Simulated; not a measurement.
# TiAu: a listed cell, distorted in several ways

Aim: see how energy, forces, stress and gap of TiAu answer to swapped elements, other functionals. Nothing is relaxed unless a step says so.

Program: an electronic-structure code. Level of theory: DFT PBE, scalar-relativistic, plane waves, PAW. These are calculated values, not measurements.

### 1 The system as given

The structure is tetragonal, space group P4/nmm (No. 129). Conventional cell: a = 3.322 Å, b = 3.322 Å, c = 6.103 Å, α = 90.00°, β = 90.00°, γ = 90.00°. Ti (site symmetry 4mm) is surrounded by 6 Au at 2.72 to 3.08 Å and 4 Ti at 2.87 Å. Au (site symmetry 4mm) has 6 Ti at 2.72 to 3.08 Å and 4 Au at 2.90 Å as nearest neighbours.

Structure file:

```cif
data_structure
_symmetry_space_group_name_H-M 'P 1'
_symmetry_Int_Tables_number 1
_cell_length_a 3.3223
_cell_length_b 3.3223
_cell_length_c 6.1029
_cell_angle_alpha 90.000
_cell_angle_beta 90.000
_cell_angle_gamma 90.000
_cell_volume 67.36
loop_
_atom_site_label
_atom_site_type_symbol
_atom_site_fract_x
_atom_site_fract_y
_atom_site_fract_z
_atom_site_occupancy
Ti1 Ti 0.00000 0.50000 0.86450 1
Ti2 Ti 0.50000 0.00000 0.13550 1
Au1 Au 0.00000 0.50000 0.36034 1
Au2 Au 0.50000 0.00000 0.63966 1
```

The structure comes from the Materials Project (structure only).

### 2 Substitution of an element, cell strained: Au → W, first probe

Against the listed cell: W takes all sites of Au, and lengths are scaled by 1.053 as a first guess of the size; strain xx, yy, zz, yz, xz, xy = +5.5, +5.5, -3.5, +0.0, +0.0, +0.0 %; atoms moved by 0.25 Å root mean square, at most 0.33 Å.

The input, input.yaml:

```yaml
crystal:
  lattice:
    - [3.6893941048, 0.0, 0.0]
    - [0.0, 3.6893941048, 0.0]
    - [0.0, 0.0, 6.1991245456]
  atoms:
    - { symbol: Ti, position: [0.0, 0.5, 0.8869481269] }
    - { symbol: Ti, position: [0.5, 0.0, 0.1130518731] }
    - { symbol: W, position: [0.0, 0.5, 0.4137501494] }
    - { symbol: W, position: [0.5, 0.0, 0.5862498506] }
basis:
  ecutwfc: 420
kpoints:
  mp_grid: { grid: [6, 6, 4] }
hamiltonian:
  xc: pbe
scf:
  occupations: { method: gaussian, width: 0.1 }
output:
  forces: true
  stress: true
  eigenvalues: true
```

Standard output, shortened:

```text
[...]
SCF converged after 6 iterations
Free energy (F): -25766.206975 eV
[...]
E sigma→0 (E₀):  -25766.188295 eV
Entropy (-TS):   -0.037360 eV (-9.340 meV/atom)
Fermi energy:    13.103011 eV
[...]
--- Forces (eV/Å), atoms counted from 1 ---
  atom   1  Ti     0.00000000     0.00000000    -0.43900363
  atom   2  Ti     0.00000000     0.00000000     0.43900363
  atom   3  W      0.00000000     0.00000000    -0.72825787
  atom   4  W      0.00000000     0.00000000     0.72825787
[...]
--- Stress (GPa, compression-positive) ---
      -26.672995       0.000000       0.000000
        0.000000     -26.672995       0.000000
        0.000000       0.000000     -21.211335
  P = ⅓ Tr σ = -24.8524 GPa (-248.524 kbar)
--- Band table (eV; the first three rows and the last of 30) ---
[...]
```

It took 3.3 s on 1 thread of an Arm CPU, shared host; peak memory 0.35 GiB.

### 3 Substitution of an element, cell strained: Au → W

Edit input.yaml of step 2 so:

```diff
@@ -13,3 +13,3 @@
 kpoints:
-  mp_grid: { grid: [6, 6, 4] }
+  mp_grid: { grid: [12, 12, 8] }
 hamiltonian:
@@ -22 +22,2 @@
   eigenvalues: true
+  populations: true
```

Standard output, shortened:

```text
Warning: RAYON_NUM_THREADS=1 ignored (pool sized by the plan → 1); use --threads N
[...]
Pseudopotentials: kind: paw
Pseudopotential: Ti, paw, valence charge 12, recommended cutoff 420 eV (normal), Ti.paw
Pseudopotential: W, paw, valence charge 14, recommended cutoff 420 eV (normal), W.paw
Functional definition: PBE
[...]
Crystal: 4 atoms, lattice volume = 84.380 Å³
Basis set: ecut = 420 eV, 1669 PW (Γ), exchange–correlation on 50×50×90 points (8 copies of the dense FFT grid, shifted against one another)
Bands: 32, of which v1, the nominal top of the filled ones, is band 26 counted from 1 (25 counted from 0)
Symmetry: 16 space group operations
Space group: P4/nmm (ITA 129), of the structure as read, at distance tolerance 4.4e-5 Å
k-points: 140 of 1152
[...]
SCF iter   1: F=—  HF=-25766.213652 eV  |F-HF|=—  |Δ(HF+E_count)|=         —  Δρ=4.48e-3  dr2=9.31e-3  ethr=1.77e-3  ⟨swp⟩=4.1  Hψ=16963  notcnv=0
[...]
SCF converged after 6 iterations
Free energy (F): -25766.211501 eV
[...]
E sigma→0 (E₀):  -25766.193299 eV
Entropy (-TS):   -0.036404 eV (-9.101 meV/atom)
Fermi energy:    13.098612 eV
[...]
--- Forces (eV/Å), atoms counted from 1 ---
  atom   1  Ti     0.00000000     0.00000000    -0.42607567
  atom   2  Ti     0.00000000     0.00000000     0.42607567
  atom   3  W      0.00000000     0.00000000    -0.73749310
  atom   4  W      0.00000000     0.00000000     0.73749310
[...]
--- Stress (GPa, compression-positive) ---
      -26.828576       0.000000       0.000000
        0.000000     -26.828576       0.000000
        0.000000       0.000000     -20.812979
  P = ⅓ Tr σ = -24.8234 GPa (-248.234 kbar)
--- Band table (eV; the first three rows and the last of 140) ---
[...]
--- Löwdin populations: 4 sites ---
  site symbol       q [e]
     0     Ti     11.6948
     1     Ti     11.6948
     2      W     13.9732
     3      W     13.9732
  spilling = 0.012769 (of n_electrons = 52.000000)
```

Run time: 18 s. Hardware: 1 thread of an Arm CPU, shared host; peak memory 0.52 GiB.

Site by site:

```csv
atom,Löwdin electrons
Ti1,11.69
Ti2,11.69
W3,13.97
W4,13.97
```

The Löwdin counts miss 0.66 of the 52 electrons, which the atomic orbitals do not span, so they are no charges.

### 4 One element swapped, cell strained: Au → Os, first probe

The change: Os takes all sites of Au, and lengths are scaled by 1.016 as a first guess of the size; strain xx, yy, zz, yz, xz, xy = +1.5, +1.5, +0.0, +0.0, +0.0, +0.0 %; atoms moved by 0.15 Å root mean square, at most 0.17 Å.

The input, input.yaml:

```yaml
crystal:
  lattice:
    - [3.4272176501, 0.0, 0.0]
    - [0.0, 3.4272176501, 0.0]
    - [0.0, 0.0, 6.2026945075]
  atoms:
    - { symbol: Ti, position: [0.0, 0.5, 0.8371906915] }
    - { symbol: Ti, position: [0.5, 0.0, 0.1628093085] }
    - { symbol: Os, position: [0.0, 0.5, 0.3818497111] }
    - { symbol: Os, position: [0.5, 0.0, 0.6181502889] }
basis:
  ecutwfc: 420
kpoints:
  mp_grid: { grid: [6, 6, 4] }
hamiltonian:
  xc: pbe
scf:
  occupations: { method: gaussian, width: 0.1 }
output:
  forces: true
  stress: true
  eigenvalues: true
```

Standard output, shortened:

```text
[...]
SCF converged after 6 iterations
Free energy (F): -27767.534611 eV
[...]
E sigma→0 (E₀):  -27767.517297 eV
Entropy (-TS):   -0.034628 eV (-8.657 meV/atom)
Fermi energy:    15.694291 eV
[...]
--- Forces (eV/Å), atoms counted from 1 ---
  atom   1  Ti     0.00000000     0.00000000    -0.24556418
  atom   2  Ti    -0.00000000     0.00000000     0.24556418
  atom   3  Os     0.00000000     0.00000000    -1.72718771
  atom   4  Os    -0.00000000     0.00000000     1.72718771
[...]
--- Stress (GPa, compression-positive) ---
      -23.671570      -0.000000      -0.000000
       -0.000000     -23.671570       0.000000
       -0.000000       0.000000     -18.558932
  P = ⅓ Tr σ = -21.9674 GPa (-219.674 kbar)
--- Band table (eV; the first three rows and the last of 30) ---
[...]
```

Wall time 2.7 s (1 thread of an Arm CPU, shared host); peak memory 0.34 GiB.

### 5 One element swapped, cell strained: Au → Os

Edit input.yaml of step 4 so:

```diff
@@ -13,3 +13,3 @@
 kpoints:
-  mp_grid: { grid: [6, 6, 4] }
+  mp_grid: { grid: [12, 12, 8] }
 hamiltonian:
@@ -22 +22,2 @@
   eigenvalues: true
+  populations: true
```

Standard output, shortened:

```text
Warning: RAYON_NUM_THREADS=1 ignored (pool sized by the plan → 1); use --threads N
[...]
Pseudopotentials: kind: paw
Pseudopotential: Ti, paw, valence charge 12, recommended cutoff 420 eV (normal), Ti.paw
Pseudopotential: Os, paw, valence charge 16, recommended cutoff 420 eV (normal), Os.paw
Functional definition: PBE
[...]
Crystal: 4 atoms, lattice volume = 72.856 Å³
Basis set: ecut = 420 eV, 1441 PW (Γ), exchange–correlation on 48×48×90 points (8 copies of the dense FFT grid, shifted against one another)
Bands: 34, of which v1, the nominal top of the filled ones, is band 28 counted from 1 (27 counted from 0)
Symmetry: 16 space group operations
Space group: P4/nmm (ITA 129), of the structure as read, at distance tolerance 4.2e-5 Å
k-points: 140 of 1152
[...]
SCF iter   1: F=—  HF=-27767.547354 eV  |F-HF|=—  |Δ(HF+E_count)|=         —  Δρ=9.09e-3  dr2=7.06e-2  ethr=1.77e-3  ⟨swp⟩=3.5  Hψ=14513  notcnv=0
[...]
SCF converged after 6 iterations
Free energy (F): -27767.546520 eV
[...]
E sigma→0 (E₀):  -27767.528971 eV
Entropy (-TS):   -0.035099 eV (-8.775 meV/atom)
Fermi energy:    15.688393 eV
[...]
--- Forces (eV/Å), atoms counted from 1 ---
  atom   1  Ti     0.00000000     0.00000000    -0.17414817
  atom   2  Ti    -0.00000000     0.00000000     0.17414817
  atom   3  Os     0.00000000     0.00000000    -1.69322278
  atom   4  Os    -0.00000000     0.00000000     1.69322278
[...]
--- Stress (GPa, compression-positive) ---
      -23.912279      -0.000000      -0.000000
       -0.000000     -23.912279       0.000000
       -0.000000       0.000000     -18.306545
  P = ⅓ Tr σ = -22.0437 GPa (-220.437 kbar)
--- Band table (eV; the first three rows and the last of 140) ---
[...]
--- Löwdin populations: 4 sites ---
  site symbol       q [e]
     0     Ti     11.7121
     1     Ti     11.7121
     2     Os     15.9571
     3     Os     15.9571
  spilling = 0.011816 (of n_electrons = 56.000000)
```

Wall time 14 s (1 thread of an Arm CPU, shared host); peak memory 0.5 GiB.

Per atom:

```csv
atom,Löwdin electrons
Ti1,11.71
Ti2,11.71
Os3,15.96
Os4,15.96
```

The Löwdin counts miss 0.66 of the 56 electrons, which the atomic orbitals do not span, so they are no charges.

### 6 Another functional, on a distorted cell: r2SCAN

What differs from the listed cell: strain xx, yy, zz, yz, xz, xy = -4.5, -4.5, -1.5, +0.0, +0.0, +0.0 %; atoms moved by 0.03 Å root mean square, at most 0.04 Å.

The input, input.yaml:

```yaml
crystal:
  lattice:
    - [3.1733251665, 0.0, 0.0]
    - [0.0, 3.1733251665, 0.0]
    - [0.0, 0.0, 6.0124156273]
  atoms:
    - { symbol: Ti, position: [0.0, 0.5, 0.8575678686] }
    - { symbol: Ti, position: [0.5, 0.0, 0.1424321314] }
    - { symbol: Au, position: [0.0, 0.5, 0.359807003] }
    - { symbol: Au, position: [0.5, 0.0, 0.640192997] }
basis:
  ecutwfc: 500
kpoints:
  mp_grid: { grid: [12, 12, 8] }
hamiltonian:
  xc: r2scan
scf:
  occupations: { method: gaussian, width: 0.1 }
output:
  forces: true
  stress: true
  eigenvalues: true
```

Standard output, shortened:

```text
Warning: RAYON_NUM_THREADS=1 ignored (pool sized by the plan → 1); use --threads N
[...]
Pseudopotentials: kind: paw
Pseudopotential: Ti, paw, valence charge 12, recommended cutoff 500 eV (meta_gga), Ti.paw
Pseudopotential: Au, paw, valence charge 19, recommended cutoff 500 eV (meta_gga), Au.paw
Functional definition: r2SCAN
[...]
Crystal: 4 atoms, lattice volume = 60.545 Å³
Basis set: ecut = 500 eV, 1537 PW (Γ), exchange–correlation on 96×96×180 points (64 copies of the dense FFT grid, shifted against one another)
Bands: 38, of which v1, the nominal top of the filled ones, is band 31 counted from 1 (30 counted from 0)
Symmetry: 16 space group operations
Space group: P4/nmm (ITA 129), of the structure as read, at distance tolerance 3.9e-5 Å
k-points: 140 of 1152
[...]
SCF iter   1: F=—  HF=-31337.180517 eV  |F-HF|=—  |Δ(HF+E_count)|=         —  Δρ=2.44e-2  dr2=6.94e-1  dr2_τ=8.51e-2  ethr=1.77e-3  ⟨swp⟩=4.2  Hψ=16337  notcnv=0
[...]
SCF iter   8: F=-31337.174149 eV  HF=-31337.174149 eV  |F-HF|=1.82e-10  |Δ(HF+E_count)|=   1.98e-8  Δρ=4.06e-6  dr2=1.05e-8  dr2_τ=1.01e-9  ethr=1.61e-10  ⟨swp⟩=8.7  Hψ=19623  notcnv=0
[...]
SCF converged after 8 iterations
Free energy (F): -31337.174149 eV
[...]
E sigma→0 (E₀):  -31337.170224 eV
Entropy (-TS):   -0.007850 eV (-1.962 meV/atom)
Fermi energy:    20.016029 eV
[...]
--- Forces (eV/Å), atoms counted from 1 ---
  atom   1  Ti     0.00000000     0.00000000     1.29941407
  atom   2  Ti    -0.00000000     0.00000000    -1.29941407
  atom   3  Au    -0.00000000     0.00000000     0.28811603
  atom   4  Au     0.00000000     0.00000000    -0.28811603
[...]
--- Stress (GPa, compression-positive) ---
       25.162177       0.000000       0.000000
        0.000000      25.162177       0.000000
        0.000000       0.000000      18.491387
  P = ⅓ Tr σ = 22.9386 GPa (229.386 kbar)
--- Band table (eV; the first three rows and the last of 140) ---
[...]
```

Run time: 28 s. Hardware: 1 thread of an Arm CPU, shared host; peak memory 0.64 GiB.

### 7 One element swapped, cell strained: Ti → Zn, first probe

The change: Zn takes all sites of Ti, and lengths are scaled by 0.923 as a first guess of the size; strain xx, yy, zz, yz, xz, xy = -4.8, -4.8, +4.2, +0.0, +0.0, +0.0 %; atoms moved by 0.10 Å root mean square, at most 0.13 Å.

The input, input.yaml:

```yaml
crystal:
  lattice:
    - [2.9180077915, 0.0, 0.0]
    - [0.0, 2.9180077915, 0.0]
    - [0.0, 0.0, 5.8672704941]
  atoms:
    - { symbol: Zn, position: [0.0, 0.5, 0.8424513533] }
    - { symbol: Zn, position: [0.5, 0.0, 0.1575486467] }
    - { symbol: Au, position: [0.0, 0.5, 0.3674781001] }
    - { symbol: Au, position: [0.5, 0.0, 0.6325218999] }
basis:
  ecutwfc: 420
kpoints:
  mp_grid: { grid: [6, 6, 4] }
hamiltonian:
  xc: pbe
scf:
  occupations: { method: gaussian, width: 0.1 }
output:
  forces: true
  stress: true
  eigenvalues: true
```

Standard output, shortened:

```text
[...]
SCF converged after 8 iterations
Free energy (F): -32933.570359 eV
[...]
E sigma→0 (E₀):  -32933.568889 eV
Entropy (-TS):   -0.002940 eV (-0.735 meV/atom)
Fermi energy:    22.645859 eV
[...]
--- Forces (eV/Å), atoms counted from 1 ---
  atom   1  Zn     0.00000000     0.00000000     3.97639176
  atom   2  Zn     0.00000000     0.00000000    -3.97639176
  atom   3  Au     0.00000000     0.00000000    -2.49585402
  atom   4  Au     0.00000000     0.00000000     2.49585402
[...]
--- Stress (GPa, compression-positive) ---
       86.464220       0.000000       0.000000
        0.000000      86.464220       0.000000
        0.000000       0.000000      71.068929
  P = ⅓ Tr σ = 81.3325 GPa (813.325 kbar)
--- Band table (eV; the first three rows and the last of 30) ---
[...]
```

It took 2.4 s on 1 thread of an Arm CPU, shared host; peak memory 0.32 GiB.

### 8 Substitution of an element, cell strained: Ti → Zn

Edit input.yaml of step 7 so:

```diff
@@ -13,3 +13,3 @@
 kpoints:
-  mp_grid: { grid: [6, 6, 4] }
+  mp_grid: { grid: [14, 14, 8] }
 hamiltonian:
@@ -22 +22,2 @@
   eigenvalues: true
+  populations: true
```

Standard output, shortened:

```text
Warning: RAYON_NUM_THREADS=1 ignored (pool sized by the plan → 1); use --threads N
[...]
Pseudopotentials: kind: paw
Pseudopotential: Zn, paw, valence charge 12, recommended cutoff 420 eV (normal), Zn.paw
Pseudopotential: Au, paw, valence charge 19, recommended cutoff 420 eV (normal), Au.paw
Functional definition: PBE
[...]
Crystal: 4 atoms, lattice volume = 49.958 Å³
Basis set: ecut = 420 eV, 943 PW (Γ), exchange–correlation on 40×40×80 points (8 copies of the dense FFT grid, shifted against one another)
Bands: 38, of which v1, the nominal top of the filled ones, is band 31 counted from 1 (30 counted from 0)
Symmetry: 16 space group operations
Space group: P4/nmm (ITA 129), of the structure as read, at distance tolerance 3.7e-5 Å
k-points: 180 of 1568
[...]
SCF iter   1: F=—  HF=-32933.552927 eV  |F-HF|=—  |Δ(HF+E_count)|=         —  Δρ=3.89e-3  dr2=7.42e-3  ethr=1.77e-3  ⟨swp⟩=6.4  Hψ=26474  notcnv=0  defer=64
[...]
SCF converged after 7 iterations
Free energy (F): -32933.553310 eV
[...]
E sigma→0 (E₀):  -32933.550964 eV
Entropy (-TS):   -0.004692 eV (-1.173 meV/atom)
Fermi energy:    22.798710 eV
[...]
--- Forces (eV/Å), atoms counted from 1 ---
  atom   1  Zn     0.00000000     0.00000000     3.89351860
  atom   2  Zn     0.00000000     0.00000000    -3.89351860
  atom   3  Au     0.00000000     0.00000000    -2.44929175
  atom   4  Au     0.00000000     0.00000000     2.44929175
[...]
--- Stress (GPa, compression-positive) ---
       86.564827       0.000000       0.000000
        0.000000      86.564827       0.000000
        0.000000       0.000000      71.575829
  P = ⅓ Tr σ = 81.5685 GPa (815.685 kbar)
--- Band table (eV; the first three rows and the last of 180) ---
[...]
--- Löwdin populations: 4 sites ---
  site symbol       q [e]
     0     Zn     11.2047
     1     Zn     11.2047
     2     Au     19.0642
     3     Au     19.0642
  spilling = 0.023587 (of n_electrons = 62.000000)
```

It took 15 s on 1 thread of an Arm CPU, shared host; peak memory 0.48 GiB.

Site by site:

```csv
atom,Löwdin electrons
Zn1,11.20
Zn2,11.20
Au3,19.06
Au4,19.06
```

The Löwdin counts miss 1.46 of the 62 electrons, which the atomic orbitals do not span, so they are no charges.

### 9 Results

```
step                                                case  energy (meV/atom)  pressure (GPa)  largest force (eV/Å)  gap on the mesh (eV)
                                listed cell, run earlier                  0             2.8                  0.11                  0.00
   3   substitution of an element, cell strained: Au → W                n/a           -24.8                  0.74                  0.00
   5         one element swapped, cell strained: Au → Os                n/a           -22.0                  1.69                  0.00
   6     another functional, on a distorted cell: r2SCAN                n/a            22.9                  1.30                  0.00
   8  substitution of an element, cell strained: Ti → Zn                n/a            81.6                  3.89                  0.00
```

Energies are counted from the listed cell, with the smearing taken to zero. Other atoms or functionals have another zero of energy (n/a). A gap of 0.00 means none on the mesh at this level.

The listed cell carries 2.8 GPa and forces up to 0.11 eV/Å at this level, so it is not this functional's equilibrium. Spin-orbit coupling is left out for Au, Os, W.
